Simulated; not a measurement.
# Cs2Se5: a trial structure relaxed, part 2 of 3

Aim: relax Cs2Se5 from this start, structure listed in a database for this formula (P2_12_12_1, No. 19), and see where it ends.

DFT PBE, scalar-relativistic, plane waves, PAW. The steps go on from the part before.

### Step 3. Relaxing cell and atoms

File input.yaml:

```yaml
crystal:
  lattice:
    - [7.20806419, 0.0, 0.0]
    - [0.0, 7.5494162, 0.0]
    - [0.0, 0.0, 19.05949444]
  atoms:
    - { symbol: Cs, position: [0.61936331, 0.41798516, 0.51307206] }
    - { symbol: Cs, position: [0.11936331, 0.08201484, 0.48692794] }
    - { symbol: Cs, position: [0.38063669, 0.91798516, 0.98692794] }
    - { symbol: Cs, position: [0.88063669, 0.58201484, 0.01307206] }
    - { symbol: Cs, position: [0.08047376, 0.25002519, 0.83899431] }
    - { symbol: Cs, position: [0.58047376, 0.24997481, 0.16100569] }
    - { symbol: Cs, position: [0.91952624, 0.75002519, 0.66100569] }
    - { symbol: Cs, position: [0.41952624, 0.74997481, 0.33899431] }
    - { symbol: Se, position: [0.59970865, 0.92241194, 0.52080419] }
    - { symbol: Se, position: [0.09970865, 0.57758806, 0.47919581] }
    - { symbol: Se, position: [0.40029135, 0.42241194, 0.97919581] }
    - { symbol: Se, position: [0.90029135, 0.07758806, 0.02080419] }
    - { symbol: Se, position: [0.43232643, 0.87580835, 0.62374666] }
    - { symbol: Se, position: [0.93232643, 0.62419165, 0.37625334] }
    - { symbol: Se, position: [0.56767357, 0.37580835, 0.87625334] }
    - { symbol: Se, position: [0.06767357, 0.12419165, 0.12374666] }
    - { symbol: Se, position: [0.45572639, 0.12769921, 0.69776223] }
    - { symbol: Se, position: [0.95572639, 0.37230079, 0.30223777] }
    - { symbol: Se, position: [0.54427361, 0.62769921, 0.80223777] }
    - { symbol: Se, position: [0.04427361, 0.87230079, 0.19776223] }
    - { symbol: Se, position: [0.25057905, 0.34638908, 0.65080441] }
    - { symbol: Se, position: [0.75057905, 0.15361092, 0.34919559] }
    - { symbol: Se, position: [0.74942095, 0.84638908, 0.84919559] }
    - { symbol: Se, position: [0.24942095, 0.65361092, 0.15080441] }
    - { symbol: Se, position: [0.94448959, 0.24616292, 0.6579421] }
    - { symbol: Se, position: [0.44448959, 0.25383708, 0.3420579] }
    - { symbol: Se, position: [0.05551041, 0.74616292, 0.8420579] }
    - { symbol: Se, position: [0.55551041, 0.75383708, 0.1579421] }
basis:
  ecutwfc: 420
kpoints:
  mp_grid: { grid: [4, 4, 2] }
hamiltonian:
  xc: pbe
scf:
  occupations: { method: gaussian, width: 0.02 }
output:
  forces: true
  stress: true
  eigenvalues: true
relax:
  adjacent_minimum: "off"
  f_tol: 0.01
  max_steps: 80
  cell: { stress_tol: 0.05 }
```

Command:

```sh
$ dft run input.yaml --threads 4 --pin off --max-ram 10240MiB --backend cpu --events-out ev --progress --plain --runs-dir out
```

The program printed:

```text
Warning: RAYON_NUM_THREADS=4 ignored (pool sized by the plan → 4); use --threads N
Engine: dft, x86_64-unknown-linux-gnu
Pseudopotentials: kind: paw
Pseudopotential: Cs, paw, valence charge 9, recommended cutoff 420 eV (normal), Cs.paw
Pseudopotential: Se, paw, valence charge 16, recommended cutoff 420 eV (normal), Se.paw
Functional definition: PBE
  parameter kappa = 0.804
  parameter beta = 0.06672455060314922
  exchange = pbe_x(kappa = kappa, mu = beta*pi^2/3)
  correlation = pbe_c(beta = beta)
Crystal: 28 atoms, lattice volume = 1037.154 Å³
Basis set: ecut = 420 eV, 20251 PW (Γ), exchange–correlation on 100×108×256 points (8 copies of the dense FFT grid, shifted against one another)
Bands: 236, of which v1, the nominal top of the filled ones, is band 196 counted from 1 (195 counted from 0)
Symmetry: 4 space group operations
Space group: P212121 (ITA 19), of the structure as read, at distance tolerance 1.0e-4 Å
k-points: 18 of 32
Non-local potential: Cs, projectors of the file, l = 0: 3, l = 1: 2, l = 2: 2, l = 3: 2
Non-local potential: Se, projectors of the file, l = 0: 2, l = 1: 2, l = 2: 3, l = 3: 1
PAW form: soft (Blöchl's): semilocal exchange-correlation on the pseudo side does not see the compensation charge
PAW one-centre angular grid: Cs, 194 points (default); XC on 64 Gauss nodes
PAW one-centre angular grid: Se, 590 points (default); XC on 64 Gauss nodes
Initial density: superposition of atomic densities (neutral atoms: chi_scale 0, normalization atom), corrected by the library's trained network
Initial wavefunctions: pseudopotential atomic-orbital guess
Functional: x = pbe(κ = 0.804, μ = 0.2195149727645171), c = pbe(β = 0.06672455060314922)
SCF iter   1: F=—  HF=-154765.085259 eV  |F-HF|=—  |Δ(HF+E_count)|=         —  Δρ=1.72e-3  dr2=3.55e-2  ethr=1.77e-3  ⟨swp⟩=6.0  Hψ=15964  notcnv=0  defer=238
preconditioner: auto → Resta (q_TF=auto, 2.320 Å⁻¹)  ε∞=3.3  [insulator: Δε(μ)=0.967 eV  Ē_g=10.139 eV  σ=0.020 eV  W_gap=1.00  n_scr=218 (ndim 8)  ℏωp=15.3 eV  f_vac=0.103  D(μ)=0.00/eV (n_scr^D=0)  ε∞_Penn≈3.3]
SCF iter   2: F=—  HF=-154765.084502 eV  |F-HF|=—  |Δ(HF+E_count)|=   7.57e-4  Δρ=9.07e-4  dr2=9.51e-3  ethr=9.06e-6  ⟨swp⟩=2.0  Hψ=8356  notcnv=0  defer=604
SCF iter   3: F=—  HF=-154765.087274 eV  |F-HF|=—  |Δ(HF+E_count)|=   2.77e-3  Δρ=2.00e-4  dr2=7.35e-4  ethr=2.43e-6  ⟨swp⟩=2.0  Hψ=7288  notcnv=0  defer=604
SCF iter   4: F=—  HF=-154765.087211 eV  |F-HF|=—  |Δ(HF+E_count)|=   6.32e-5  Δρ=9.66e-5  dr2=1.76e-4  ethr=1.87e-7  ⟨swp⟩=2.0  Hψ=7172  notcnv=0  defer=604
SCF iter   5: F=—  HF=-154765.087359 eV  |F-HF|=—  |Δ(HF+E_count)|=   1.48e-4  Δρ=4.18e-5  dr2=5.02e-5  ethr=4.48e-8  ⟨swp⟩=2.0  Hψ=7100  notcnv=0  defer=604
SCF iter   6: F=—  HF=-154765.087511 eV  |F-HF|=—  |Δ(HF+E_count)|=   1.51e-4  Δρ=1.83e-5  dr2=6.49e-6  ethr=1.28e-8  ⟨swp⟩=2.0  Hψ=7172  notcnv=0  defer=604
SCF iter   7: F=—  HF=-154765.087515 eV  |F-HF|=—  |Δ(HF+E_count)|=   3.94e-6  Δρ=6.00e-6  dr2=6.76e-7  ethr=1.66e-9  ⟨swp⟩=2.0  Hψ=7028  notcnv=0  defer=604
SCF iter   8: F=-154765.087515 eV  HF=-154765.087515 eV  |F-HF|=5.19e-8  |Δ(HF+E_count)|=   6.87e-7  Δρ=2.39e-6  dr2=9.86e-8  ethr=2.55e-11  ⟨swp⟩=11.2  Hψ=23504  notcnv=0
SCF 1 converged in 8 iterations: F = -154765.087515 eV  dr2 = 9.86e-8
relax step   1: F+E_penalty+E_count = -154765.08751537 eV  Δ(F+E_penalty+E_count) = +0.000e0 eV  max|allowed force component| = 2.350e-1 eV/Å  Δτ_max = 0.0000 Å  P = +0.925 GPa  Ω = 1037.154 Å³  (8 SCF iters, dr2 threshold 1.00e-7 eV, accepted)
[... from here on, the SCF cycles and remarks between the steps are left out ...]
relax step   2: F+E_penalty+E_count = -154765.18627351 eV  Δ(F+E_penalty+E_count) = -9.876e-2 eV  max|allowed force component| = 2.594e-2 eV/Å  Δτ_max = 0.0192 Å  P = +0.210 GPa  Ω = 1061.775 Å³  energy of the carried Pulay correction = -6.912e-4 eV  (7 SCF iters, dr2 threshold 2.80e-6 eV, accepted)
relax step   3: F+E_penalty+E_count = -154765.21412898 eV  Δ(F+E_penalty+E_count) = -2.786e-2 eV  max|allowed force component| = 3.340e-2 eV/Å  Δτ_max = 0.0278 Å  P = +0.011 GPa  Ω = 1084.699 Å³  energy of the carried Pulay correction = -1.320e-3 eV  (8 SCF iters, dr2 threshold 1.37e-7 eV, accepted)
relax step   4: F+E_penalty+E_count = -154765.22567081 eV  Δ(F+E_penalty+E_count) = -1.154e-2 eV  max|allowed force component| = 3.035e-2 eV/Å  Δτ_max = 0.0394 Å  P = -0.043 GPa  Ω = 1099.181 Å³  energy of the carried Pulay correction = -1.711e-3 eV  (8 SCF iters, dr2 threshold 6.97e-8 eV, accepted)
relax step   5: F+E_penalty+E_count = -154765.23219889 eV  Δ(F+E_penalty+E_count) = -6.528e-3 eV  max|allowed force component| = 6.601e-2 eV/Å  Δτ_max = 0.0857 Å  P = -0.077 GPa  Ω = 1114.469 Å³  energy of the carried Pulay correction = -2.117e-3 eV  (9 SCF iters, dr2 threshold 5.76e-8 eV, accepted)
relax step   6: F+E_penalty+E_count = -154765.24748925 eV  Δ(F+E_penalty+E_count) = -1.529e-2 eV  max|allowed force component| = 1.796e-2 eV/Å  Δτ_max = 0.0673 Å  P = -0.069 GPa  Ω = 1120.151 Å³  energy of the carried Pulay correction = -2.267e-3 eV  (8 SCF iters, dr2 threshold 2.72e-7 eV, accepted)
relax step   7: F+E_penalty+E_count = -154765.26572222 eV  Δ(F+E_penalty+E_count) = -1.823e-2 eV  max|allowed force component| = 7.391e-2 eV/Å  Δτ_max = 0.1745 Å  P = -0.097 GPa  Ω = 1130.548 Å³  energy of the carried Pulay correction = -2.539e-3 eV  (10 SCF iters, dr2 threshold 3.23e-8 eV, accepted)
relax step   8: F+E_penalty+E_count = -154765.25553270 eV  Δ(F+E_penalty+E_count) = +1.019e-2 eV  max|allowed force component| = 1.568e-1 eV/Å  Δτ_max = 0.1908 Å  P = -0.057 GPa  Ω = 1132.940 Å³  energy of the carried Pulay correction = -2.601e-3 eV  (9 SCF iters, dr2 threshold 3.41e-7 eV, rejected (line search))
relax step   9: F+E_penalty+E_count = -154765.28173923 eV  Δ(F+E_penalty+E_count) = -1.602e-2 eV  max|allowed force component| = 4.636e-2 eV/Å  Δτ_max = 0.0931 Å  P = +0.051 GPa  Ω = 1124.748 Å³  energy of the carried Pulay correction = -2.388e-3 eV  (12 SCF iters, accepted)
relax step  10: F+E_penalty+E_count = -154765.29361628 eV  Δ(F+E_penalty+E_count) = -1.188e-2 eV  max|allowed force component| = 3.006e-2 eV/Å  Δτ_max = 0.0966 Å  P = +0.008 GPa  Ω = 1127.620 Å³  energy of the carried Pulay correction = -2.463e-3 eV  (9 SCF iters, dr2 threshold 1.34e-7 eV, accepted)
relax step  11: F+E_penalty+E_count = -154765.30429039 eV  Δ(F+E_penalty+E_count) = -1.067e-2 eV  max|allowed force component| = 8.054e-2 eV/Å  Δτ_max = 0.1436 Å  P = -0.091 GPa  Ω = 1132.339 Å³  energy of the carried Pulay correction = -2.586e-3 eV  (10 SCF iters, dr2 threshold 5.65e-8 eV, accepted)
relax step  12: F+E_penalty+E_count = -154765.29805228 eV  Δ(F+E_penalty+E_count) = +6.238e-3 eV  max|allowed force component| = 1.249e-1 eV/Å  Δτ_max = 0.1949 Å  P = -0.157 GPa  Ω = 1136.649 Å³  energy of the carried Pulay correction = -2.697e-3 eV  (9 SCF iters, dr2 threshold 4.05e-7 eV, rejected (line search))
relax step  13: F+E_penalty+E_count = -154765.31429209 eV  Δ(F+E_penalty+E_count) = -1.000e-2 eV  max|allowed force component| = 5.190e-2 eV/Å  Δτ_max = 0.0955 Å  P = +0.064 GPa  Ω = 1127.469 Å³  energy of the carried Pulay correction = -2.459e-3 eV  (12 SCF iters, accepted)
relax step  14: F+E_penalty+E_count = -154765.31707857 eV  Δ(F+E_penalty+E_count) = -2.786e-3 eV  max|allowed force component| = 3.924e-2 eV/Å  Δτ_max = 0.0571 Å  P = +0.008 GPa  Ω = 1128.297 Å³  energy of the carried Pulay correction = -2.480e-3 eV  (8 SCF iters, dr2 threshold 1.68e-7 eV, accepted)
relax step  15: F+E_penalty+E_count = -154765.32004786 eV  Δ(F+E_penalty+E_count) = -2.969e-3 eV  max|allowed force component| = 1.394e-2 eV/Å  Δτ_max = 0.0210 Å  P = -0.007 GPa  Ω = 1128.874 Å³  energy of the carried Pulay correction = -2.495e-3 eV  (8 SCF iters, dr2 threshold 9.62e-8 eV, accepted)
relax step  16: F+E_penalty+E_count = -154765.32057936 eV  Δ(F+E_penalty+E_count) = -5.315e-4 eV  max|allowed force component| = 9.809e-3 eV/Å  Δτ_max = 0.0047 Å  P = -0.007 GPa  Ω = 1128.258 Å³  energy of the carried Pulay correction = -2.479e-3 eV  (7 SCF iters, dr2 threshold 1.21e-8 eV, accepted)
relax step  17: F+E_penalty+E_count = -154765.32114275 eV  Δ(F+E_penalty+E_count) = -5.634e-4 eV  max|allowed force component| = 4.438e-3 eV/Å  Δτ_max = 0.0111 Å  P = +0.000 GPa  Ω = 1126.447 Å³  energy of the carried Pulay correction = -2.432e-3 eV  (9 SCF iters, accepted)
relax step  18: F+E_penalty+E_count = -154765.32491139 eV  Δ(F+E_penalty+E_count) = -3.769e-3 eV  max|allowed force component| = 4.390e-3 eV/Å  Δτ_max = 0.0000 Å  P = +0.005 GPa  Ω = 1126.447 Å³  stress off target by 1.08e-2 GPa  SCF on the basis re-selected at this cell (its energy is not comparable with the rows above)  (9 SCF iters)
basis re-selected at this cell: Δ(F+E_penalty+E_count) = -3.769e-3 eV, ΔP = +0.005 GPa vs the last step (what re-selecting the basis moved, of the pressure what is left beyond the Pulay correction that the steps carried, after the strain that the cell walked since its last selection, with what the two solves' SCF thresholds leave and, on support functions, any second-order correction that the steps lacked; it is no measure of the basis error at this ecutwfc). The dense FFT grid was sized anew with the basis: this SCF ran on 50×50×144 points, the steps before it on 50×54×128, so part of this shift can come from that change (see relax.cell in the input reference). This SCF's stress stands 1.08e-2 GPa from its target on what of the cell is left free (relax.cell.stress_tol is 5.00e-2 GPa) and its largest allowed force component is 4.39e-3 eV/Å (relax.f_tol is 1.00e-2 eV/Å): within both
SCF converged after 9 iterations
Free energy (F): -154765.324911 eV
Harris-Foulkes:  -154765.324911 eV  (|F-HF|=5.82e-11)
Internal energy: -154765.324911 eV  (E = F + TS)
E sigma→0 (E₀):  -154765.324911 eV
Fermi energy:    4.864006 eV
--- Per-component energies (eV) ---
  E_band       = -9219.244613
  E_kinetic    = 3492.728865
  E_local      = -66281.934592  (includes V_loc(G=0)·N_el)
  E_nonlocal   = -11657.526054
  E_hartree    = 31999.613817
  E_xc         = -3472.041030
  E_vxc        = -2964.991062  (∫ρ·V_xc dr)
  E_paw        = -78769.757744  (= ΣΔE_a)
  E_vpaw       = 4193.262998  (= ΣTr[D̂ρ^β])
  E_aug_tail   = -0.011975  (compensation charges beyond the density's cutoff)
  E_ewald      = -30076.396199
  E_smearing   = -0.000000  (= −TS)
  E_closure    = -0.000000  (closes the sum)
  Σ components = -154765.324911   (vs F -154765.324911, Δ=0.00e0)
--- Forces (eV/Å), atoms counted from 1 ---
  atom   1  Cs    -0.00046485     0.00066670    -0.00136377
  atom   2  Cs    -0.00046485    -0.00066670     0.00136377
  atom   3  Cs     0.00046485     0.00066670     0.00136377
  atom   4  Cs     0.00046485    -0.00066670    -0.00136377
  atom   5  Cs     0.00024737    -0.00055144     0.00010945
  atom   6  Cs     0.00024737     0.00055144    -0.00010945
  atom   7  Cs    -0.00024737    -0.00055144    -0.00010945
  atom   8  Cs    -0.00024737     0.00055144     0.00010945
  atom   9  Se    -0.00092767    -0.00109980     0.00148206
  atom  10  Se    -0.00092767     0.00109980    -0.00148206
  atom  11  Se     0.00092767    -0.00109980    -0.00148206
  atom  12  Se     0.00092767     0.00109980     0.00148206
  atom  13  Se    -0.00022425     0.00068904    -0.00351097
  atom  14  Se    -0.00022425    -0.00068904     0.00351097
  atom  15  Se     0.00022425     0.00068904     0.00351097
  atom  16  Se     0.00022425    -0.00068904    -0.00351097
  atom  17  Se     0.00106483     0.00174113     0.00067268
  atom  18  Se     0.00106483    -0.00174113    -0.00067268
  atom  19  Se    -0.00106483     0.00174113    -0.00067268
  atom  20  Se    -0.00106483    -0.00174113     0.00067268
  atom  21  Se     0.00439023     0.00057606    -0.00155519
  atom  22  Se     0.00439023    -0.00057606     0.00155519
  atom  23  Se    -0.00439023     0.00057606     0.00155519
  atom  24  Se    -0.00439023    -0.00057606    -0.00155519
  atom  25  Se    -0.00407573    -0.00277372     0.00263797
  atom  26  Se    -0.00407573     0.00277372    -0.00263797
  atom  27  Se     0.00407573    -0.00277372    -0.00263797
  atom  28  Se     0.00407573     0.00277372     0.00263797
  max |Σ_I F_I| component: 2.34e-17 eV/Å
--- Stress (GPa, compression-positive) ---
        0.000151      -0.000000      -0.000000
       -0.000000       0.003535      -0.000000
       -0.000000      -0.000000       0.010815
  P = ⅓ Tr σ = 0.0048 GPa (0.048 kbar)
--- Band table (eV; the first three rows and the last of 18) ---
  k-point 0: bands = ["-43.8862", "-43.8862", "-43.8862", "-43.8862", "-43.8615", "-43.8615", "-43.8615", "-43.8615", "-43.8515", "-43.8515", "-43.8515", "-43.8515", "-43.8310", "-43.8310", "-43.8310", "-43.8310", "-43.7861", "-43.7861", "-43.7861", "-43.7861", "-43.7787", "-43.7787", "-43.7787", "-43.7787", "-43.6859", "-43.6859", "-43.6859", "-43.6859", "-43.6663", "-43.6663", "-43.6663", "-43.6663", "-43.6169", "-43.6169", "-43.6169", "-43.6169", "-43.6150", "-43.6150", "-43.6150", "-43.6150", "-43.6058", "-43.6058", "-43.6058", "-43.6058", "-43.5827", "-43.5827", "-43.5827", "-43.5827", "-43.5626", "-43.5626", "-43.5626", "-43.5626", "-43.5410", "-43.5410", "-43.5410", "-43.5410", "-43.5056", "-43.5056", "-43.5056", "-43.5056", "-42.5020", "-42.5020", "-42.5020", "-42.5020", "-42.4563", "-42.4563", "-42.4563", "-42.4563", "-42.4293", "-42.4293", "-42.4293", "-42.4293", "-42.3944", "-42.3944", "-42.3944", "-42.3944", "-42.3865", "-42.3865", "-42.3865", "-42.3865", "-42.3493", "-42.3493", "-42.3493", "-42.3493", "-42.1582", "-42.1582", "-42.1582", "-42.1582", "-42.1567", "-42.1567", "-42.1567", "-42.1567", "-42.1228", "-42.1228", "-42.1228", "-42.1228", "-42.1221", "-42.1221", "-42.1221", "-42.1221", "-16.8959", "-16.8954", "-16.8848", "-16.8843", "-16.8243", "-16.8242", "-16.7954", "-16.7954", "-10.5645", "-10.5616", "-10.5356", "-10.5325", "-9.5302", "-9.5263", "-9.5062", "-9.5021", "-8.0839", "-8.0825", "-8.0473", "-8.0472", "-6.5778", "-6.5759", "-6.5388", "-6.5363", "-6.0284", "-5.9759", "-5.9682", "-5.9138", "-3.8670", "-3.8666", "-3.8405", "-3.8402", "-3.8322", "-3.8304", "-3.8183", "-3.8125", "-3.7843", "-3.7639", "-3.7560", "-3.7489", "-3.7169", "-3.7107", "-3.6993", "-3.6605", "-3.6534", "-3.6436", "-3.6407", "-3.6130", "-3.6005", "-3.5977", "-3.5179", "-3.5151", "-0.6558", "-0.5579", "-0.5481", "-0.4568", "0.1340", "0.1439", "0.2108", "0.3711", "0.3952", "0.4906", "0.5256", "0.5891", "0.7606", "0.7719", "0.8464", "0.8495", "1.8440", "1.8900", "1.9875", "2.0098", "2.1419", "2.1493", "2.1865", "2.1984", "3.0200", "3.0709", "3.0825", "3.1553", "3.2743", "3.2781", "3.3169", "3.3213", "3.4165", "3.4346", "3.4425", "3.4830", "3.9778", "4.0219", "4.1256", "4.1404", "4.2482", "4.2522", "4.2581", "4.3126", "5.4372", "5.6556", "5.7027", "5.7193", "5.9309", "6.1641", "6.2004", "6.3063", "6.6579", "6.7479", "6.9182", "7.1187", "7.2039", "7.2535", "7.3503", "7.3885", "7.5798", "8.3623", "8.3884", "8.4002", "8.6027", "8.6991", "8.8820", "8.9097", "8.9448", "8.9812", "9.0973", "9.1358", "9.1622", "9.2458", "9.2563", "9.3678", "9.4987", "9.5575", "9.6200", "9.7295", "9.7786", "9.8468", "10.0657", "10.0658"]
[... 3 lines left out ...]
--- Relaxed structure (17 steps of the walk, 15 accepted, 1 SCFs on fresh bases) ---
  F+E_penalty+E_count = -154765.32491139 eV   max|allowed force component| = 4.390e-3 eV/Å   (the final SCF, on the basis selected at the relaxed cell)
  cell:  # Å, volume = 1126.4473 Å³
    - [7.197514317248315, 5.65334653470266e-18, -4.073724194720608e-17]
    - [5.921071842355238e-18, 7.44275165222854, -1.1814317301607162e-32]
    - [-1.0771702580990877e-16, -2.98267983850695e-32, 21.02784774189527]
  atoms:
    - { symbol: Cs, position: [0.6212187967797553, 0.42869058976170504, 0.5040334917246365] }
    - { symbol: Cs, position: [0.12121879677975539, 0.07130941023829501, 0.49596650827536376] }
    - { symbol: Cs, position: [0.37878120322024456, 0.9286905897617052, 0.9959665082753643] }
    - { symbol: Cs, position: [0.8787812032202446, 0.5713094102382947, 0.004033491724636273] }
    - { symbol: Cs, position: [0.09381425855018885, 0.31431854832901024, 0.817163599199945] }
    - { symbol: Cs, position: [0.5938142585501885, 0.18568145167098968, 0.18283640080005514] }
    - { symbol: Cs, position: [0.9061857414498115, 0.8143185483290105, 0.6828364008000551] }
    - { symbol: Cs, position: [0.4061857414498112, 0.6856814516709894, 0.31716359919994497] }
    - { symbol: Se, position: [0.5939440310108891, 0.9231185350907718, 0.543342404014636] }
    - { symbol: Se, position: [0.0939440310108892, 0.576881464909228, 0.45665759598536415] }
    - { symbol: Se, position: [0.4060559689891108, 0.42311853509077185, 0.956657595985364] }
    - { symbol: Se, position: [0.906055968989111, 0.07688146490922806, 0.04334240401463606] }
    - { symbol: Se, position: [0.42796483545489206, 0.9369019853972659, 0.6393484383013475] }
    - { symbol: Se, position: [0.927964835454892, 0.5630980146027339, 0.36065156169865276] }
    - { symbol: Se, position: [0.572035164545108, 0.4369019853972658, 0.8606515616986531] }
    - { symbol: Se, position: [0.07203516454510799, 0.06309801460273398, 0.13934843830134727] }
    - { symbol: Se, position: [0.4502640705263731, 0.23253486103361493, 0.6844056467955963] }
    - { symbol: Se, position: [0.950264070526373, 0.2674651389663851, 0.315594353204404] }
    - { symbol: Se, position: [0.5497359294736268, 0.7325348610336149, 0.8155943532044038] }
    - { symbol: Se, position: [0.049735929473626886, 0.767465138966385, 0.18440564679559615] }
    - { symbol: Se, position: [0.23084444626859252, 0.4199529797127954, 0.6284905087364019] }
    - { symbol: Se, position: [0.7308444462685922, 0.08004702028720455, 0.37150949126359833] }
    - { symbol: Se, position: [0.7691555537314076, 0.9199529797127955, 0.8715094912635982] }
    - { symbol: Se, position: [0.2691555537314076, 0.5800470202872042, 0.12849050873640183] }
    - { symbol: Se, position: [0.9246918634741925, 0.32176408098229925, 0.6490496702852543] }
    - { symbol: Se, position: [0.4246918634741927, 0.17823591901770075, 0.35095032971474577] }
    - { symbol: Se, position: [0.07530813652580733, 0.821764080982299, 0.8509503297147458] }
    - { symbol: Se, position: [0.5753081365258076, 0.6782359190177009, 0.14904967028525434] }
```

Run time: 44 min. Hardware: 4 threads of Intel Xeon Platinum 8488C (Sapphire Rapids), shared host; peak memory 6.4 GiB.

Step by step:

| step | energy from step 1 (eV/cell) | largest force component (eV/Å) | pressure (GPa) | volume (Å³) |
| --- | --- | --- | --- | --- |
| 1 | 0.0000 | 0.2350 | 0.92 | 1037.15 |
| 2 | -0.0988 | 0.0259 | 0.21 | 1061.77 |
| 3 | -0.1266 | 0.0334 | 0.01 | 1084.70 |
| 4 | -0.1382 | 0.0304 | -0.04 | 1099.18 |
| 5 | -0.1447 | 0.0660 | -0.08 | 1114.47 |
| 6 | -0.1600 | 0.0180 | -0.07 | 1120.15 |
| 7 | -0.1782 | 0.0739 | -0.10 | 1130.55 |
| 8 | -0.1680 | 0.1568 | -0.06 | 1132.94 |
| 9 | -0.1942 | 0.0464 | 0.05 | 1124.75 |
| 10 | -0.2061 | 0.0301 | 0.01 | 1127.62 |
| 11 | -0.2168 | 0.0805 | -0.09 | 1132.34 |
| 12 | -0.2105 | 0.1249 | -0.16 | 1136.65 |
| 13 | -0.2268 | 0.0519 | 0.06 | 1127.47 |
| 14 | -0.2296 | 0.0392 | 0.01 | 1128.30 |
| 15 | -0.2325 | 0.0139 | -0.01 | 1128.87 |
| 16 | -0.2331 | 0.0098 | -0.01 | 1128.26 |
| 17 | -0.2336 | 0.0044 | 0.00 | 1126.45 |
| 18 | -0.2374 | 0.0044 | 0.00 | 1126.45 |

Step 1 is the start. Step 18 repeats the geometry before it on a plane-wave basis chosen anew for that cell, so its energy need not be comparable with the rows above. Steps 8, 12 were tried and not accepted.

|  | before | after | change |
| --- | --- | --- | --- |
| a (Å) | 7.208 | 7.198 | -0.1 % |
| b (Å) | 7.549 | 7.443 | -1.4 % |
| c (Å) | 19.059 | 21.028 | +10.3 % |
| volume (Å³/atom) | 37.04 | 40.23 | +8.6 % |
| shortest distance (Å) | 2.330 | 2.348 | +0.8 % |
| space group (0.01 Å) | P2_12_12_1 | P2_12_12_1 | same |

The run keeps the 4 symmetry operations of the start, so it could not have lowered the symmetry.

[end of part 2 of 3]
